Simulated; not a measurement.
# C3H11NO3Ti: a spread of methods and bases, part 2 of 2

Gaussian basis; the settings change from run to run. The steps go on from the part before.

## Step 7: PBE0/x2c-TZVPPall

This run has multiplicity 3, D4 dispersion.

Input file in.yaml:

```yaml
crystal:
  periodic: [false, false, false]
  atoms:
    - {symbol: C, position_ang: [-2.157958, 0.435512, 0.114371]}
    - {symbol: C, position_ang: [-1.317793, -0.452603, -0.777959]}
    - {symbol: N, position_ang: [0.098656, -0.403131, -0.500694]}
    - {symbol: C, position_ang: [0.844511, -1.339755, -1.313603]}
    - {symbol: Ti, position_ang: [1.105458, 0.605293, 0.725831]}
    - {symbol: O, position_ang: [0.347270, 2.204804, 1.085802]}
    - {symbol: O, position_ang: [2.771885, 0.798717, 0.032643]}
    - {symbol: O, position_ang: [1.198847, -0.314711, 2.290146]}
    - {symbol: H, position_ang: [-1.883672, 1.485017, 0.001934]}
    - {symbol: H, position_ang: [-3.213946, 0.323768, -0.139875]}
    - {symbol: H, position_ang: [-2.036602, 0.164989, 1.167338]}
    - {symbol: H, position_ang: [-1.491510, -0.181029, -1.831267]}
    - {symbol: H, position_ang: [-1.658945, -1.495530, -0.677635]}
    - {symbol: H, position_ang: [1.914153, -1.280699, -1.101460]}
    - {symbol: H, position_ang: [0.709114, -1.130568, -2.383922]}
    - {symbol: H, position_ang: [0.515448, -2.372646, -1.131436]}
    - {symbol: H, position_ang: [0.042075, 2.553881, 1.923650]}
    - {symbol: H, position_ang: [3.359183, 1.554323, 0.056509]}
    - {symbol: H, position_ang: [0.811828, -1.160133, 2.516126]}
basis:
  gaussian: {orbitals: x2c-TZVPPall}
magnetization: {spin_polarized: true, initial_magnetization: 2}
hamiltonian: {xc: {name: PBE0}, dispersion: d4}
output: {forces: true}
```

Launch:

```sh
dft run in.yaml --threads 4 --pin off --events-out ev --progress --plain --max-ram 66560MiB --backend cuda --devices 0, --max-vram 37GiB
```

Output (excerpt; [...] marks lines left out):

```text
Functional definition: PBE0
  name "PBE0"
  cite "Adamo & Barone, J. Chem. Phys. 110, 6158 (1999) doi:10.1063/1.478522"
  cite "Perdew, Burke & Ernzerhof, Phys. Rev. Lett. 77, 3865 (1996) doi:10.1103/PhysRevLett.77.3865"
  parent pbe
[...]
2310 factors; their error is unknown
[...]
mean field -34150.65587399 eV, -1255.0134552230 hartree, gradient 5.2e-6 eV, S^2 2.006270; 6 other end points of the search recorded, 0 dependent functions left out
[...]
reference -34150.65592182 eV, -1255.0134569810 hartree; 42, 40 occupied and 393, 395 virtual orbitals, 2310 factors
Total energy: -34151.07344975 eV, -1255.0288008494 hartree
Relativity: scalar
Atom 0 at    -2.157958     0.435512     0.114371 Å, force     0.013909     0.090273     0.119803 eV/Å
Atom 1 at    -1.317793    -0.452603    -0.777959 Å, force    -0.385411     0.011854     0.303322 eV/Å
[...]
Atom 9 at    -3.213946     0.323768    -0.139875 Å, force     0.040333    -0.057090    -0.040325 eV/Å
Atom 10 at    -2.036602     0.164989     1.167338 Å, force     0.020151     0.046664    -0.089689 eV/Å
Atom 11 at    -1.491510    -0.181029    -1.831267 Å, force     0.222354    -0.109577     0.009550 eV/Å
Atom 12 at    -1.658945    -1.495530    -0.677635 Å, force     0.116260    -0.016059    -0.137987 eV/Å
Atom 13 at     1.914153    -1.280699    -1.101460 Å, force    -0.109653     0.156488     0.087147 eV/Å
Atom 14 at     0.709114    -1.130568    -2.383922 Å, force    -0.147415    -0.003903     0.075267 eV/Å
Atom 15 at     0.515448    -2.372646    -1.131436 Å, force    -0.162176     0.135873    -0.024677 eV/Å
Atom 16 at     0.042075     2.553881     1.923650 Å, force     0.202580    -0.093259    -0.047386 eV/Å
Atom 17 at     3.359183     1.554323     0.056509 Å, force    -0.061320    -0.203541     0.107169 eV/Å
Atom 18 at     0.811828    -1.160133     2.516126 Å, force     0.266896     0.058446     0.211812 eV/Å
Dipole moment:    -0.852262    -0.696116    -0.684249 e Å
```

Wall time 10 s (1 × H100 (card shared with other runs) with 4 threads of AMD EPYC 7R13, shared host); peak host memory 1.1 GiB.

Largest force 4.988 eV/Å, dipole 6.22 D, ⟨S²⟩ 2.006.

## Step 8: HF/cc-pVTZ-DK

Options: atoms shaken by 0.08 Å.

Input file in.yaml:

```yaml
crystal:
  periodic: [false, false, false]
  atoms:
    - {symbol: C, position_ang: [-2.217818, 0.449428, 0.058537]}
    - {symbol: C, position_ang: [-1.247630, -0.269191, -0.704470]}
    - {symbol: N, position_ang: [0.240259, -0.579714, -0.429605]}
    - {symbol: C, position_ang: [0.835974, -1.267370, -1.252275]}
    - {symbol: Ti, position_ang: [1.279397, 0.716786, 0.728932]}
    - {symbol: O, position_ang: [0.262430, 2.205236, 1.062397]}
    - {symbol: O, position_ang: [2.847360, 0.790237, 0.038259]}
    - {symbol: O, position_ang: [1.262819, -0.401644, 2.275161]}
    - {symbol: H, position_ang: [-1.862988, 1.485442, 0.113879]}
    - {symbol: H, position_ang: [-3.230001, 0.155481, -0.143057]}
    - {symbol: H, position_ang: [-1.945656, 0.058743, 1.003711]}
    - {symbol: H, position_ang: [-1.426007, -0.217063, -1.814422]}
    - {symbol: H, position_ang: [-1.812537, -1.465962, -0.743884]}
    - {symbol: H, position_ang: [2.027574, -1.366675, -1.000528]}
    - {symbol: H, position_ang: [0.689616, -1.166559, -2.503255]}
    - {symbol: H, position_ang: [0.464996, -2.291975, -1.184717]}
    - {symbol: H, position_ang: [0.200456, 2.570580, 1.997341]}
    - {symbol: H, position_ang: [3.496326, 1.348570, -0.018505]}
    - {symbol: H, position_ang: [0.863481, -1.147260, 2.568879]}
basis:
  gaussian: {orbitals: cc-pVTZ-DK}
hamiltonian: {xc: {name: HF}}
```

Launched as before.

Output:

```text
Functional definition: HF
  name "HF"
  cite "Fock, Z. Phys. 61, 126 (1930) doi:10.1007/BF01340294"
  parent pbe
  exchange = exact_x
  correlation = 0
2891 factors; their error is unknown
mean field evaluation 1: about -34059.3362 eV, gradient 8.4e1 eV
mean field evaluation 2: about -34058.8114 eV, gradient 9.4e1 eV
mean field evaluation 4: about -34072.6355 eV, gradient 3.6e0 eV
mean field evaluation 8: about -34072.6815 eV, gradient 1.7e-1 eV
mean field -34073.43404614 eV, -1252.1756053926 hartree, gradient 5.3e-5 eV, S^2 0.000000; 0 other end points of the search recorded, 0 dependent functions left out
reference -34073.43404614 eV, -1252.1756053926 hartree; 41, 41 occupied and 391, 391 virtual orbitals, 2891 factors
Total energy: -34073.43404614 eV, -1252.1756053926 hartree
Relativity: scalar
```

Run time: 2.9 s. Hardware: 1 × H100 (card shared with other runs) with 4 threads of AMD EPYC 7R13, shared host; peak host memory 0.94 GiB.

## Step 9: PBE/ANO-RCC-VTZP

Set apart from the defaults: the search for lower states set to off.

Input file in.yaml:

```yaml
crystal:
  periodic: [false, false, false]
  atoms:
    - {symbol: C, position_ang: [-2.157958, 0.435512, 0.114371]}
    - {symbol: C, position_ang: [-1.317793, -0.452603, -0.777959]}
    - {symbol: N, position_ang: [0.098656, -0.403131, -0.500694]}
    - {symbol: C, position_ang: [0.844511, -1.339755, -1.313603]}
    - {symbol: Ti, position_ang: [1.105458, 0.605293, 0.725831]}
    - {symbol: O, position_ang: [0.347270, 2.204804, 1.085802]}
    - {symbol: O, position_ang: [2.771885, 0.798717, 0.032643]}
    - {symbol: O, position_ang: [1.198847, -0.314711, 2.290146]}
    - {symbol: H, position_ang: [-1.883672, 1.485017, 0.001934]}
    - {symbol: H, position_ang: [-3.213946, 0.323768, -0.139875]}
    - {symbol: H, position_ang: [-2.036602, 0.164989, 1.167338]}
    - {symbol: H, position_ang: [-1.491510, -0.181029, -1.831267]}
    - {symbol: H, position_ang: [-1.658945, -1.495530, -0.677635]}
    - {symbol: H, position_ang: [1.914153, -1.280699, -1.101460]}
    - {symbol: H, position_ang: [0.709114, -1.130568, -2.383922]}
    - {symbol: H, position_ang: [0.515448, -2.372646, -1.131436]}
    - {symbol: H, position_ang: [0.042075, 2.553881, 1.923650]}
    - {symbol: H, position_ang: [3.359183, 1.554323, 0.056509]}
    - {symbol: H, position_ang: [0.811828, -1.160133, 2.516126]}
basis:
  gaussian: {orbitals: ANO-RCC-VTZP}
hamiltonian: {xc: {name: PBE}}
scf: {lower_state_search: off}
output: {forces: true}
```

Same command.

Output (excerpt; [...] marks lines left out):

```text
Functional definition: PBE
  name "PBE"
  cite "Perdew, Burke & Ernzerhof, Phys. Rev. Lett. 77, 3865 (1996) doi:10.1103/PhysRevLett.77.3865"
  parent pbe
[...]
2670 factors; their error is unknown
[...]
mean field -34154.68189869 eV, -1255.1614089020 hartree, gradient 6.8e-6 eV, S^2 0.000000; 0 other end points of the search recorded, 0 dependent functions left out
[...]
reference -34154.68199838 eV, -1255.1614125655 hartree; 41, 41 occupied and 382, 382 virtual orbitals, 2670 factors
Total energy: -34154.68199838 eV, -1255.1614125655 hartree
Relativity: scalar
Atom 0 at    -2.157958     0.435512     0.114371 Å, force    -0.071888     0.025341     0.025189 eV/Å
Atom 1 at    -1.317793    -0.452603    -0.777959 Å, force    -0.120056     0.009840    -0.016380 eV/Å
Atom 2 at     0.098656    -0.403131    -0.500694 Å, force    -0.081296    -0.048768    -0.073755 eV/Å
[...]
Atom 11 at    -1.491510    -0.181029    -1.831267 Å, force    -0.046462     0.042964    -0.227399 eV/Å
Atom 12 at    -1.658945    -1.495530    -0.677635 Å, force    -0.074916    -0.220012     0.005578 eV/Å
Atom 13 at     1.914153    -1.280699    -1.101460 Å, force     0.199791    -0.002875     0.029965 eV/Å
Atom 14 at     0.709114    -1.130568    -2.383922 Å, force    -0.021394     0.028026    -0.232255 eV/Å
Atom 15 at     0.515448    -2.372646    -1.131436 Å, force    -0.060490    -0.221916     0.022930 eV/Å
Atom 16 at     0.042075     2.553881     1.923650 Å, force    -0.156487     0.192077     0.414471 eV/Å
Atom 17 at     3.359183     1.554323     0.056509 Å, force     0.306202     0.382332     0.013744 eV/Å
Atom 18 at     0.811828    -1.160133     2.516126 Å, force    -0.194034    -0.433383     0.139238 eV/Å
Dipole moment:    -0.288992    -0.095079    -0.002353 e Å
Checks for a lower state left out: stability, starts, cluster_reference, orbital_swaps, neighbouring_geometries, increment
```

Wall time 8.5 s (1 × H100 (card shared with other runs) with 4 threads of AMD EPYC 7R13, shared host); peak host memory 1.4 GiB.

Largest force 0.495 eV/Å, dipole 1.46 D.

## Step 10: All runs side by side

```
               level  charge  multiplicity               geometry  functions  energy (eV)     time
    B2GP-PLYP/6-31G*       0             1                relaxed        163   -34018.364     13 s
r2SCAN0/ANO-RCC-VTZP       0             1                 scaled        423   -34162.121  1.7 min
    wB97X-V/def2-SVP       1             2                relaxed        184   -34015.650     92 s
   rPW86-PBE/pcseg-2       0             1   shaken, point charge        420   -34040.728     13 s
    wB97X-V/def2-SVP      -1             2  relaxed, point charge        184   -34030.735  1.9 min
   PBE0/x2c-TZVPPall       0             3                relaxed        435   -34151.073     10 s
       HF/cc-pVTZ-DK       0             1                 shaken        432   -34073.434    2.9 s
    PBE/ANO-RCC-VTZP       0             1                relaxed        423   -34154.682    8.5 s
```

## Step 11: Results

The summary covers parts 1 to 2.

| quantity | value |
| --- | --- |
| runs | 8 |
| quickest | HF/cc-pVTZ-DK, 2.9 s |
| slowest | wB97X-V/def2-SVP, 1.9 min |
| spread of total energies, same state and geometry | 136.3 eV |
| dipole, same state and geometry | 1.46 to 1.49 D |

**Reading.** wB97X-V/def2-SVP took 39 times as long as HF/cc-pVTZ-DK. The jobs differ in tasks and options as well as level. Total energies at one charge and spin differ by 136 eV between levels, so only differences within one level mean anything. Some of these runs are scalar-relativistic and others not, which shifts the totals of all-electron atoms past neon by several eV an atom and more; core potentials, where a basis has them, take the core out of the total altogether. At the PBE0-D4/def2-TZVP geometry and in the same state, the sound runs without point charges leave forces up to 0.49 eV/Å (PBE/ANO-RCC-VTZP), against 2.5 eV/Å where the atoms were moved.
